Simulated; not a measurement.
The system is AlBW.

```xyz
6
Lattice="1.6008 -6.9530 0.0000 1.6008 6.9530 0.0000 0.0000 0.0000 3.1020" Properties=species:S:1:pos:R:3 pbc="T T T"
Al    1.6017   -2.7398    0.7489
Al    1.6019    2.7828    2.3290
B     1.6210   -0.5098    0.7971
B     1.5988    0.5148    2.3392
W     1.5561    5.6964    2.3620
W     1.6253   -5.7445    0.7298
```

Below is the output of the program for this cell. Logs are shortened: lines on timing, memory, paths and dates and some standing lists are left out, and cuts for length are marked.

```text
Warning: basis.ecutwfc = 300 eV is below the records' recommended 420 eV, and the density's cutoff is lower with it unless basis.ecutrho_ratio is high enough to keep the records' density cutoff: compare with a run at a higher cutoff
Warning: RAYON_NUM_THREADS=2 ignored (pool sized by the plan → 2); use --threads N
basis.fft_grid_basis auto: the FFT boxes are laid along the combinations [[1, 1, 0], [0, 1, 0], [0, 0, 1]] of the cell's own vectors, 3.202, 7.135 and 3.102 Å long. The dense box has 20×45×18 points. Along the cell's own vectors, as sized, it would have 45×45×18, 2.25 times as many. basis.fft_grid_basis: typed keeps the cell's own vectors: state it where this run's energies or levels are differenced outside the engine with another run's, or held beside a run that keeps those vectors.
Engine: dft, aarch64-unknown-linux-gnu
Pseudopotentials: kind: paw
Pseudopotential: Al, paw, valence charge 3, recommended cutoff 420 eV (normal), Al.paw
Pseudopotential: B, paw, valence charge 3, recommended cutoff 420 eV (normal), B.paw
Pseudopotential: W, paw, valence charge 14, recommended cutoff 420 eV (normal), W.paw
Functional definition: PBE
  parameter kappa = 0.804
  parameter beta = 0.06672455060314922
  exchange = pbe_x(kappa = kappa, mu = beta*pi^2/3)
  correlation = pbe_c(beta = beta)
Crystal: 6 atoms, lattice volume = 69.052 Å³
Basis set: ecut = 300 eV, 807 PW (Γ), FFT grids on a1+a2, a2, a3, exchange–correlation on 40×90×36 points (8 copies of the dense FFT grid, shifted against one another)
Bands: 26, of which v1, the nominal top of the filled ones, is band 20 counted from 1 (19 counted from 0)
Symmetry: 1 space group operations
Space group: P1 (ITA 1), of the structure as read, at distance tolerance 4.1e-5 Å
k-points: 365 of 729 (time reversal used)
Non-local potential: Al, projectors of the file, l = 0: 2, l = 1: 2, l = 2: 1
Non-local potential: B, projectors of the file, l = 0: 2, l = 1: 2, l = 2: 1
Non-local potential: W, projectors of the file, l = 0: 3, l = 1: 2, l = 2: 2, l = 3: 1
PAW form: soft (Blöchl's): semilocal exchange-correlation on the pseudo side does not see the compensation charge
PAW one-centre angular grid: Al, 110 points (default); XC on 64 Gauss nodes
PAW one-centre angular grid: B, 110 points (default); XC on 64 Gauss nodes
PAW one-centre angular grid: W, 590 points (default); XC on 64 Gauss nodes
[... 10 lines left out ...]
SCF 1 converged in 6 iterations: F = -22157.879297 eV  dr2 = 4.67e-9
  greatest PAW one-centre occupation: 0.999 electrons in one spin orbital (limit 2), on the W atom at site 5 (counted from 0), in its partial waves of l = 0
SCF converged after 6 iterations
Free energy (F): -22157.879297 eV
Harris-Foulkes:  -22157.879297 eV  (|F-HF|=2.47e-9)
Internal energy: -22157.869012 eV  (E = F + TS)
E sigma→0 (E₀):  -22157.874154 eV
Entropy (-TS):   -0.010285 eV (-1.714 meV/atom)
Fermi energy:    16.980032 eV
--- Per-component energies (eV) ---
  E_band       = -209.625010
  E_kinetic    = 1058.711312
  E_local      = -2465.703682  (includes V_loc(G=0)·N_el)
  E_nonlocal   = 43.416275
  E_hartree    = 1019.120382
  E_xc         = -683.759242
  E_vxc        = -620.014300  (∫ρ·V_xc dr)
  E_paw        = -18218.051188  (= ΣΔE_a)
  E_vpaw       = -264.276647  (= ΣTr[D̂ρ^β])
  E_aug_tail   = -0.000551  (compensation charges beyond the density's cutoff)
  E_ewald      = -2911.602317
  E_smearing   = -0.010285  (= −TS)
  E_closure    = -0.000000  (closes the sum)
  Σ components = -22157.879297   (vs F -22157.879297, Δ=0.00e0)
--- Forces (eV/Å), atoms counted from 1 ---
  atom   1  Al    -0.18485973    -0.74472689     0.33175822
  atom   2  Al     0.05266607     0.06272471    -0.19523059
  atom   3  B     -0.40002816     0.56403611     0.05314641
  atom   4  B      0.08347365    -0.73687448    -0.44457128
  atom   5  W      0.76669248    -0.18988223    -0.65315788
  atom   6  W     -0.31794817     1.04471793     0.90805811
  max |Σ_I F_I| component: 4.85e-6 eV/Å
--- Stress (GPa, compression-positive) ---
        6.543893       0.528766      -0.281158
        0.528766       7.786614       0.268969
       -0.281158       0.268969       5.808284
  P = ⅓ Tr σ = 6.7129 GPa (67.129 kbar)
--- Band table (eV; the first three rows and the last of 365) ---
  k-point 0: bands = ["-57.3351", "-57.2907", "-21.7875", "-21.6529", "-21.5789", "-21.5690", "-21.4586", "-21.3868", "3.0758", "6.6741", "7.1418", "12.0161", "12.1634", "12.3786", "12.5343", "12.8554", "13.8592", "16.3434", "16.9915", "17.2267", "17.9635", "18.1234", "18.8994", "19.1910", "20.3190", "20.3849"]
  k-point 1: bands = ["-57.3332", "-57.2898", "-21.7810", "-21.6480", "-21.6121", "-21.5774", "-21.4889", "-21.3865", "3.2729", "6.9160", "7.2834", "11.1233", "12.1454", "12.3304", "12.8790", "13.3569", "13.8813", "15.7113", "16.5878", "17.0480", "17.1829", "17.7272", "19.3168", "19.9894", "20.2261", "20.7491"]
  k-point 2: bands = ["-57.3281", "-57.2876", "-21.7784", "-21.7082", "-21.6337", "-21.5735", "-21.5487", "-21.3932", "3.8363", "7.5840", "7.7121", "9.7795", "12.3032", "12.3965", "13.0291", "13.0922", "14.1911", "14.4607", "16.2579", "16.5133", "17.0697", "17.2234", "19.1500", "19.7630", "20.0749", "20.4235"]
  k-point 364: bands = ["-57.3271", "-57.2837", "-21.8331", "-21.7568", "-21.7475", "-21.5921", "-21.4717", "-21.3720", "4.7102", "7.4865", "8.8834", "10.1579", "11.1749", "11.2917", "12.2308", "13.2505", "14.5150", "14.8616", "15.2018", "15.5409", "17.5203", "18.1960", "18.7898", "19.3160", "20.1520", "21.1099"]
```

Problem. Write the input and the command behind it.

Solution. Single point with PBE, no spin polarisation. The files as run (others can give the same):

input.yaml
```yaml
crystal:
  lattice:
    - [1.6008, -6.95295, 0.0]
    - [1.6008, 6.95295, 0.0]
    - [0.0, 0.0, 3.102]
  atoms:
    - { symbol: Al, position: [0.69730655, 0.30326303, 0.24143251] }
    - { symbol: Al, position: [0.30022332, 0.70045526, 0.75080495] }
    - { symbol: B, position: [0.54295574, 0.46963663, 0.25695196] }
    - { symbol: B, position: [0.46236735, 0.53640701, 0.75408976] }
    - { symbol: W, position: [0.07641173, 0.89569594, 0.76144357] }
    - { symbol: W, position: [0.92073531, 0.09454213, 0.23527725] }
hamiltonian:
  xc: pbe
  pseudopotentials: { kind: paw }
kpoints:
  mp_grid: { grid: [9, 9, 9] }
scf:
  occupations: { method: fermi_dirac, width: 0.05 }
basis:
  ecutwfc: "300 eV"
output:
  forces: true
  stress: true
  eigenvalues: true
```

Potentials or basis: built-in PAW.
The run is started by
```bash
$ dft run input.yaml --threads 2 --pin off --max-ram 5632MiB --backend cpu --events-out ev --progress --plain --runs-dir out
```

Caveat: the pressure holds a Pulay correction of +4.6 GPa for the finite cutoff; forces of over 1 eV/Å show positions far from the minimum, so gaps and moduli don't describe the material at rest; the cutoff lies under the one recommended for these potentials.

Timing: the PBE single point behind this (6 atoms in its input) needed 21 s on 2 threads of Arm Neoverse V1, with a peak memory of 0.63 GiB. The host was shared, and the program was a development build.
